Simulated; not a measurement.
**C2H6IIn: trial inputs and their diagnosis**

3 inputs were typed for C2H6IIn. Each is run as it stands; the log then has to tell whether the result can be used.

The runs use an electronic-structure code, Gaussian basis; the settings change from run to run.

### 1 The geometry

The structure was relaxed beforehand with PBE0-D4 in a triple-zeta def2 set. In, I take a core potential in def2 sets; no spin-orbit term is included.

SMILES `[CH3][In]([CH3])[I]`, 10 atoms, charge 0, spin multiplicity 1.

Atoms are counted from 1 here; the program's logs count them from 0.

Bond lengths: C1–In2 2.139 Å, C1–H5 1.090 Å, C1–H6 1.090 Å, C1–H7 1.092 Å, In2–C3 2.139 Å, In2–I4 2.705 Å, C3–H8 1.091 Å, C3–H9 1.090 Å, C3–H10 1.090 Å. Angles: In2–C1–H5 111.7°, In2–C1–H6 109.0°, In2–C1–H7 108.7°, H5–C1–H6 109.9°, H5–C1–H7 109.2°, H6–C1–H7 108.4°, C1–In2–C3 136.7°, C1–In2–I4 111.7°, C3–In2–I4 111.6°, In2–C3–H8 108.6°, In2–C3–H9 108.9°, In2–C3–H10 111.7°, H8–C3–H9 108.3°, H8–C3–H10 109.2°, H9–C3–H10 109.9°.

As a file:

```xyz
10

C    -0.5875    1.8113   -0.6530
In   -0.2657   -0.2592   -0.2209
C     1.0734   -1.4061    0.9909
I    -2.0299   -1.8404   -1.5268
H     0.2616    2.4226   -0.3478
H    -0.7632    1.9270   -1.7225
H    -1.4796    2.1447   -0.1197
H     0.5252   -1.7822    1.8566
H     1.4298   -2.2593    0.4136
H     1.9190   -0.8096    1.3326
```

### 2 Attempt 1

Input file in.yaml:

```yaml
crystal:
  periodic: [false, false, false]
  atoms:
    - {symbol: C, position_ang: [-0.558916, 1.715968, -0.625763]}
    - {symbol: In, position_ang: [-0.314920, -0.328567, -0.166355]}
    - {symbol: C, position_ang: [1.066465, -1.516707, 1.021156]}
    - {symbol: I, position_ang: [-2.065715, -2.124487, -1.486537]}
    - {symbol: H, position_ang: [0.305211, 2.502391, -0.325696]}
    - {symbol: H, position_ang: [-0.752744, 1.995044, -1.809633]}
    - {symbol: H, position_ang: [-1.363027, 2.097310, -0.243819]}
    - {symbol: H, position_ang: [0.170283, -1.702741, 1.826938]}
    - {symbol: H, position_ang: [1.408968, -2.242934, 0.569226]}
    - {symbol: H, position_ang: [2.001020, -1.075036, 1.416883]}
basis:
  gaussian: {orbitals: def2-SVPD}
hamiltonian: {xc: {name: HF}}
relax: {f_tol: 0.0001, max_steps: 1}
output: {forces: true}
```

Run with:

```bash
dft run in.yaml --threads 4 --pin off --events-out ev --progress --plain --max-ram 10444MiB
```

The log of the run:

```text
Functional definition: HF
  name "HF"
  cite "Fock, Z. Phys. 61, 126 (1930) doi:10.1007/BF01340294"
  parent pbe
  exchange = exact_x
  correlation = 0
1913 factors; integrals over basis functions are off by at most 3.4e-4 eV
mean field evaluation 1: about -15371.6578 eV, gradient 3.1e1 eV
mean field evaluation 2: about -15371.7154 eV, gradient 3.1e1 eV
mean field evaluation 4: about -15374.5111 eV, gradient 2.6e0 eV
mean field evaluation 8: about -15374.5484 eV, gradient 1.6e-1 eV
mean field -15374.54856764 eV, -565.0042386175 hartree, gradient 3.6e-5 eV, S^2 0.000000; 0 other end points of the search recorded, 0 dependent functions left out
the calculation of the forces begins
reference -15374.54856764 eV, -565.0042386175 hartree; 32, 32 occupied and 123, 123 virtual orbitals, 1913 factors
relax step   1: F+E_penalty+E_count = -15374.54856764 eV  Δ(F+E_penalty+E_count) = +0.000e0 eV  max|allowed force component| = 8.640e0 eV/Å  Δτ_max = 0.0000 Å  (37 SCF iters, accepted)
Error: geometry relaxation did not converge after 1 steps: max|allowed force component| = 8.64e0 eV/Å (threshold 1.0e-4). Raise `relax.max_steps` over both its present limit and 1, loosen `relax.f_tol`, or start from a geometry closer to equilibrium. Where this run's directory can be resumed (`checkpoint.write`), a resume goes on for up to `relax.max_steps` more
```

Run time: 3.1 s. Hardware: 4 threads of AMD EPYC 7B13, shared host; peak memory 0.52 GiB.

**Diagnosis.** It stopped unconverged. The relaxation is allowed too few steps for its threshold. The start was also shaken off the relaxed geometry, so there is far to go. Fix: raise relax.max_steps.

### 3 Attempt 2

Input file in.yaml:

```yaml
crystal:
  periodic: [true, true, true]
  atoms:
    - {symbol: C, position_ang: [-0.587474, 1.811348, -0.653023]}
    - {symbol: In, position_ang: [-0.265711, -0.259185, -0.220933]}
    - {symbol: C, position_ang: [1.073365, -1.406116, 0.990946]}
    - {symbol: I, position_ang: [-2.029850, -1.840449, -1.526763]}
    - {symbol: H, position_ang: [0.261594, 2.422621, -0.347810]}
    - {symbol: H, position_ang: [-0.763206, 1.926955, -1.722522]}
    - {symbol: H, position_ang: [-1.479585, 2.144717, -0.119682]}
    - {symbol: H, position_ang: [0.525224, -1.782156, 1.856617]}
    - {symbol: H, position_ang: [1.429842, -2.259263, 0.413599]}
    - {symbol: H, position_ang: [1.919002, -0.809572, 1.332571]}
basis:
  gaussian: {orbitals: STO-3G}
hamiltonian: {xc: {name: PBEsol}, dispersion: d3bjatm}
accuracy: high
output: {forces: true}
```

The command is unchanged.

The log of the run:

```text
Error: YAML parse error: error: line 2 column 3: crystal: missing field `lattice` (a structure is typed as `lattice` and `atoms`, a molecule's as `atoms` in Å alone, or read from a run's directory, `checkpoint`)
 --> <input>:2:3
  |
1 | crystal:
2 |   periodic: [true, true, true]
  |   ^ crystal: missing field `lattice` (a structure is typed as `lattice` and `atoms`, a molecule's as `atoms` in Å alone, or read from a run's directory, `checkpoint`)
3 |   atoms:
4 |     - {symbol: C, position_ang: [-0.587474, 1.811348, -0.653023]}
  |
```

Run time: 0.05 s. Hardware: 4 threads of AMD EPYC 7B13, shared host.

What is wrong: Refused before any calculation. The molecule is marked periodic without a cell. Fix: set periodic to false, or give a lattice.

### 4 Attempt 3

Input file in.yaml:

```yaml
crystal:
  periodic: [false, false, false]
  atoms:
    - {symbol: C, position_ang: [-0.587474, 1.811348, -0.653023]}
    - {symbol: In, position_ang: [-0.265711, -0.259185, -0.220933]}
    - {symbol: C, position_ang: [1.073365, -1.406116, 0.990946]}
    - {symbol: I, position_ang: [-2.029850, -1.840449, -1.526763]}
    - {symbol: H, position_ang: [0.261594, 2.422621, -0.347810]}
    - {symbol: H, position_ang: [-0.763206, 1.926955, -1.722522]}
    - {symbol: H, position_ang: [-1.479585, 2.144717, -0.119682]}
    - {symbol: H, position_ang: [0.525224, -1.782156, 1.856617]}
    - {symbol: H, position_ang: [1.429842, -2.259263, 0.413599]}
    - {symbol: H, position_ang: [1.919002, -0.809572, 1.332571]}
basis:
  gaussian: {orbitals: cc-pVTZ-PP}
hamiltonian: {xc: {name: r2SCAN50}, dispersion: d3bj}
output: {forces: true}
```

Same command.

The log of the run:

```text
Warning: the engine holds no damping parameters fitted to this dispersion correction and functional, so the run takes those fitted to r2scan50 beside the three-body term, which d3bj leaves out (hamiltonian.dispersion, under Limitations)
Functional definition: r2SCAN50
  name "r2SCAN50"
  cite "Bursch, Neugebauer, Ehlert & Grimme, J. Chem. Phys. 156, 134105 (2022) doi:10.1063/5.0086040"
  cite "Furness, Kaplan, Ning, Perdew & Sun, J. Phys. Chem. Lett. 11, 8208 (2020) doi:10.1021/acs.jpclett.0c02405"
  cite "Furness, Kaplan, Ning, Perdew & Sun, J. Phys. Chem. Lett. 11, 9248 (2020) doi:10.1021/acs.jpclett.0c03077"
  parent r2scan
  parameter a = 0.5
  parameter k0 = 0.174
  parameter k1 = 0.065
  parameter a1 = 4.9479
  exchange = (1 - a)*r2scan_x(k0 = k0, k1 = k1, a1 = a1) + a*exact_x
  correlation = r2scan_c
Error: <dir> the basis set cc-pVTZ-PP has no functions for C
```

Wall time 0.2 s (4 threads of AMD EPYC 7B13, shared host).

Diagnosis: The program refused the input. The basis set is misnamed or doesn't suit the job. Cure: name an orbital basis set that the library holds for every element here.

### 5 Summary

```csv
attempt,level,ended,cause,time
1,HF/def2-SVPD,not converged,the relaxation is allowed too few steps for its threshold,3.1 s
2,PBEsol/STO-3G,refused,the molecule is marked periodic without a cell,0.05 s
3,r2SCAN50/cc-pVTZ-PP,refused,the basis set is misnamed or doesn't suit the job,0.2 s
```

1 not converged, 2 refused. A refusal costs next to no computing time.
